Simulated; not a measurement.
# BaO: stress in a strained cell

Aim: deform BaO (equal xy, yz and zx engineering shear strains of +2 %) and compute stress, forces and field gradients with LAPW, PAW and all-electron datasets made for the crystal.

Computed with an electronic-structure code (DFT LDA, scalar-relativistic, unless a step's input says otherwise).

**1. The system as given**

Symmetry: Fm-3m, No. 225, cubic system. The conventional cell has a = 5.500 Å, b = 5.500 Å, c = 5.500 Å, α = 90.00°, β = 90.00°, γ = 90.00°. Ba (site symmetry m-3m) has 6 O at 2.75 Å as nearest neighbours. O (site symmetry m-3m) has 6 Ba at 2.75 Å as nearest neighbours.

Structure file:

```
CELL_PARAMETERS angstrom
0.00000 2.75000 2.75000
2.75000 0.00000 2.75000
2.75000 2.75000 0.00000
ATOMIC_POSITIONS crystal
Ba 0.00000 0.00000 0.00000
O 0.50000 0.50000 0.50000
```

Atoms are numbered in the order of the input: Ba1, O2.

**2. After the deformation**

Space group Fm-3m before, R-3m after.

**3. All-electron LAPW**

input.yaml

```yaml
crystal:
  lattice:
    - [0.055, 2.7775, 2.7775]
    - [2.7775, 0.055, 2.7775]
    - [2.7775, 2.7775, 0.055]
  atoms:
    - { symbol: Ba, position: [0.0, 0.0, 0.0] }
    - { symbol: O, position: [0.5, 0.5, 0.5] }
kpoints:
  mp_grid: { grid: [9, 9, 9] }
  band_path:
    path:
      - [0.0, 0.0, 0.0]
      - [0.5, 0.5, 0.5]
      - [0.2451701269, 0.5, 0.7548298731]
      - [-0.2451701269, 0.2451701269, 0.5]
      - [0.0, 0.0, 0.5]
      - [0.0, 0.0, 0.0]
      - [-0.3725850634, 0.0, 0.3725850634]
      - [0.0, 0.3725850634, 0.6274149366]
      - [0.0, 0.5, 0.5]
    npoints: 5
scf:
  occupations: { method: fermi_dirac, width: 0.02 }
hamiltonian:
  xc: lda
  pseudopotentials: { kind: all_electron, lapw: { basis_error: 0.001 } }
output:
  forces: true
  stress: true
  eigenvalues: true
```

On the command line:

```console
$ dft run input.yaml --threads 1 --pin off --max-ram 3072MiB --backend cpu --events-out ev --progress --plain --runs-dir out
```

The log of the run, shortened:

```text
LAPW: plane waves up to 7.200 Å⁻¹, error target 1.0e-3 eV per atom; small_component_spin mean_spin; O in spheres of 1.298 Å, 6 of its electrons in bands, Dirac shells []; Ba in spheres of 1.452 Å, 28 of its electrons in bands, Dirac shells []
[...]
Pseudopotentials: kind: all_electron
Pseudopotential: Ba, LAPW, valence charge 28, Koelling and Harmon's equation, gaussian nucleus
Pseudopotential: O, LAPW, valence charge 6, Koelling and Harmon's equation, gaussian nucleus
Functional definition: SPW92
[...]
Crystal: 2 atoms, lattice volume = 41.581 Å³
Basis set: ecut = 197.50002508062587 eV, 271 PW (Γ), FFT grids on a1−a3, a2−a3, a3, exchange–correlation at level 2
Bands: 21, of which v1, the nominal top of the filled ones, is band 17 counted from 1 (16 counted from 0)
Symmetry: 12 space group operations
Space group: R-3m (ITA 166), of the structure as read, at distance tolerance 3.5e-5 Å
k-points: 85 of 729
[...]
SCF iter   1: F=—  HF=-223243.955485 eV  |F-HF|=—  |Δ(HF+E_count)|=         —  Δρ=6.30e-2  dr2=2.90e0  ethr=8.52e-3  ⟨swp⟩=2.0  Hψ=12115  notcnv=0
[...]
the basis was enlarged: its passes take 104.7 KiB over the memory plan, 1 of 1 planned eigensolver slots
[...]
SCF iter   9: F=-223241.502499 eV  HF=-223241.502499 eV  |F-HF|=8.73e-11  |Δ(HF+E_count)|=   4.20e-8  Δρ=7.29e-7  dr2=2.62e-10  ethr=1.92e-10  ⟨swp⟩=3.0  Hψ=5904  notcnv=0
[...]
NSCF: frozen V_eff on 41 k-points
SCF converged after 9 iterations
Free energy (F): -223241.502499 eV
[...]
E sigma→0 (E₀):  -223241.502499 eV
Fermi energy:    12.224735 eV
[...]
--- Forces (eV/Å), atoms counted from 1 ---
  atom   1  Ba    -0.00000000     0.00000000     0.00000000
  atom   2  O      0.00000000     0.00000000     0.00000000
[...]
--- Stress (GPa, compression-positive) ---
       -2.874508      -0.753264      -0.753264
       -0.753264      -2.874508      -0.753264
       -0.753264      -0.753264      -2.874508
  P = ⅓ Tr σ = -2.8745 GPa (-28.745 kbar)
--- Band table (eV; the first three rows and the last of 85) ---
  k-point 0: bands = ["-223.1821", "-160.5692", "-160.5692", "-160.5627", "-69.7116", "-69.7116", "-69.7059", "-69.6977", "-69.6977", "-14.4542", "-3.4730", "1.1015", "1.1640", "1.1640", "10.7563", "10.7838", "10.7838", "14.7383", "15.7378", "16.0824", "16.0824"]
[...]
```

It took 13 s on 1 thread of Intel Xeon Platinum 8488C (Sapphire Rapids), shared host; peak memory 0.4 GiB.

Result: pressure -2.87 GPa; gap 1.83 eV, direct at F.

**4. PAW with frozen cores**

input.yaml

```yaml
crystal:
  lattice:
    - [0.055, 2.7775, 2.7775]
    - [2.7775, 0.055, 2.7775]
    - [2.7775, 2.7775, 0.055]
  atoms:
    - { symbol: Ba, position: [0.0, 0.0, 0.0] }
    - { symbol: O, position: [0.5, 0.5, 0.5] }
kpoints:
  mp_grid: { grid: [9, 9, 9] }
scf:
  occupations: { method: fermi_dirac, width: 0.02 }
hamiltonian:
  xc: lda
  pseudopotentials: { kind: paw }
output:
  forces: true
  stress: true
  eigenvalues: true
  efg: { contact_densities: true }
```

On the command line:

```console
$ dft run input.yaml --threads 1 --pin off --max-ram 3072MiB --backend cpu --events-out ev --progress --plain --runs-dir out
```

The log of the run, shortened:

```text
Ba: output.efg is read without spin–orbit coupling, which moves field gradients at and beside such atoms by some per cent and up to a factor of two; PAW files take it under magnetization.noncollinear and magnetization.spin_orbit
[...]
Pseudopotentials: kind: paw
Pseudopotential: Ba, paw, valence charge 10, recommended cutoff 420 eV (normal)
Pseudopotential: O, paw, valence charge 6, recommended cutoff 420 eV (normal)
[... 1 set-up line as earlier in the session ...]
[...]
Crystal: 2 atoms, lattice volume = 41.581 Å³
Basis set: ecut = 420 eV, 833 PW (Γ)
Bands: 12, of which v1, the nominal top of the filled ones, is band 8 counted from 1 (7 counted from 0)
[... 2 set-up lines as earlier in the session ...]
k-points: 85 of 729
[...]
Fermi energy:    9.416742 eV
[...]
--- Forces (eV/Å), atoms counted from 1 ---
  atom   1  Ba    -0.00000000    -0.00000000     0.00000000
  atom   2  O      0.00000000    -0.00000000    -0.00000000
[...]
--- Stress (GPa, compression-positive) ---
       -2.892026      -0.754574      -0.754574
       -0.754574      -2.892026      -0.754574
       -0.754574      -0.754574      -2.892026
  P = ⅓ Tr σ = -2.8920 GPa (-28.920 kbar)
--- PAW observables at the nuclei: V_zz in 10²¹ V/m², potentials from the cell's mean, atoms counted from 1 ---
  atom   1  Ba V_zz =    -2.943065   η = 0.0000   by run symmetry: allowed
            electrostatic potential = -9626.557533 V   contact ρ = 2057499.256396 e/Å³
  atom   2  O  V_zz =    +0.099180   η = 0.0000   by run symmetry: allowed
            electrostatic potential = -627.404541 V   contact ρ = 2126.085106 e/Å³
--- Band table (eV; the first three rows and the last of 85) ---
  k-point 0: bands = ["-17.2630", "-6.2823", "-1.7067", "-1.6445", "-1.6445", "7.9473", "7.9753", "7.9753", "11.9288", "12.9304", "13.2749", "13.2749"]
[...]
```

Run time: 3.3 s. Hardware: 1 thread of Intel Xeon Platinum 8488C (Sapphire Rapids), shared host; peak memory 0.41 GiB.

In short: pressure -2.89 GPa; gap on the k mesh 1.91 eV (an odd mesh misses the zone boundary); Vzz Ba1 -2.94 (η = 0.00), O2 0.10 (η = 0.00) (10²¹ V/m²).

**5. All-electron PAW on datasets made for the crystal**

Edit input.yaml of step 4 so:

```diff
@@ -14,3 +14,3 @@
   xc: lda
-  pseudopotentials: { kind: paw }
+  pseudopotentials: { kind: all_electron, datasets: crystal }
 output:
```

On the command line:

```console
$ dft run input.yaml --threads 1 --pin off --max-ram 3072MiB --backend cpu --events-out ev --progress --plain --runs-dir out
```

The log of the run, shortened:

```text
[...]
Ba: output.efg is read without spin–orbit coupling, which moves field gradients at and beside such atoms by some per cent and up to a factor of two; PAW files take it under magnetization.noncollinear and magnetization.spin_orbit
[...]
[... 1 set-up line as earlier in the session ...]
Pseudopotential: Ba, paw, valence charge 10, recommended cutoff 320 eV (normal), Koelling and Harmon's equation, gaussian nucleus
Pseudopotential: O, paw, valence charge 6, recommended cutoff 320 eV (normal), Koelling and Harmon's equation, gaussian nucleus
[... 1 set-up line as earlier in the session ...]
[...]
Crystal: 2 atoms, lattice volume = 41.581 Å³
Basis set: ecut = 320 eV, 537 PW (Γ)
Bands: 12, of which v1, the nominal top of the filled ones, is band 8 counted from 1 (7 counted from 0)
[... 2 set-up lines as earlier in the session ...]
k-points: 85 of 729
[...]
--- Forces (eV/Å), atoms counted from 1 ---
  atom   1  Ba    -0.00000000    -0.00000000     0.00000000
  atom   2  O      0.00000000     0.00000000    -0.00000000
[...]
--- Stress (GPa, compression-positive) ---
       -2.877559      -0.753292      -0.753292
       -0.753292      -2.877559      -0.753292
       -0.753292      -0.753292      -2.877559
  P = ⅓ Tr σ = -2.8776 GPa (-28.776 kbar)
--- PAW observables at the nuclei: V_zz in 10²¹ V/m², potentials from the cell's mean, atoms counted from 1 ---
  atom   1  Ba V_zz =    -2.978094   η = 0.0000   by run symmetry: allowed
            electrostatic potential = -9621.527687 V   contact ρ = 2057084.752464 e/Å³
  atom   2  O  V_zz =    +0.095586   η = 0.0000   by run symmetry: allowed
            electrostatic potential = -625.406165 V   contact ρ = 2126.602491 e/Å³
--- Band table (eV; the first three rows and the last of 85) ---
  k-point 0: bands = ["-14.4542", "-3.4730", "1.1014", "1.1641", "1.1641", "10.7563", "10.7838", "10.7838", "14.7383", "15.7378"]
[...]
```

Run time: 9.9 s. Hardware: 1 thread of Intel Xeon Platinum 8488C (Sapphire Rapids), shared host; peak memory 0.58 GiB.

Result: pressure -2.88 GPa; gap on the k mesh 1.91 eV (an odd mesh misses the zone boundary); Vzz Ba1 -2.98 (η = 0.00), O2 0.10 (η = 0.00) (10²¹ V/m²).

**6. Stress and forces compared**

Stress (GPa, compression positive):

```tsv
method	xx	yy	zz	yz	xz	xy
LAPW	-2.87	-2.87	-2.87	-0.75	-0.75	-0.75
PAW	-2.89	-2.89	-2.89	-0.75	-0.75	-0.75
crystal datasets	-2.88	-2.88	-2.88	-0.75	-0.75	-0.75
```

| method | pressure (GPa) | gap on the k mesh (eV) | Vzz Ba1 (10²¹ V/m²) | Vzz O2 (10²¹ V/m²) | SCF cycles, all passes |
| --- | --- | --- | --- | --- | --- |
| LAPW | -2.87 | 1.91 | – | – | 9 |
| PAW | -2.89 | 1.91 | -2.94 | 0.10 | 6 |
| crystal datasets | -2.88 | 1.91 | -2.98 | 0.10 | 11 |

**7. What came out**

| quantity | value |
| --- | --- |
| pressure | LAPW -2.87, PAW -2.89, crystal datasets -2.88 GPa |
| largest shear or deviatoric stress (LAPW) | 0.75 GPa |

What this shows: The largest part of the stress beyond the pressure is 0.75 GPa in size; the atoms are carried along and not relaxed. No run of the undeformed cell stands beside it, so the pressure holds what the given cell had before the change. PAW: stress within 0.02 GPa of LAPW. Crystal datasets: stress within 0.01 GPa of LAPW. Spin-orbit coupling is left out, though the cell holds Ba; in elements this heavy it can shift bands and gaps by tenths of an eV.

These are semilocal Kohn-Sham gaps, which aren't the measured quantity. Such gaps usually fall short of the measured ones.
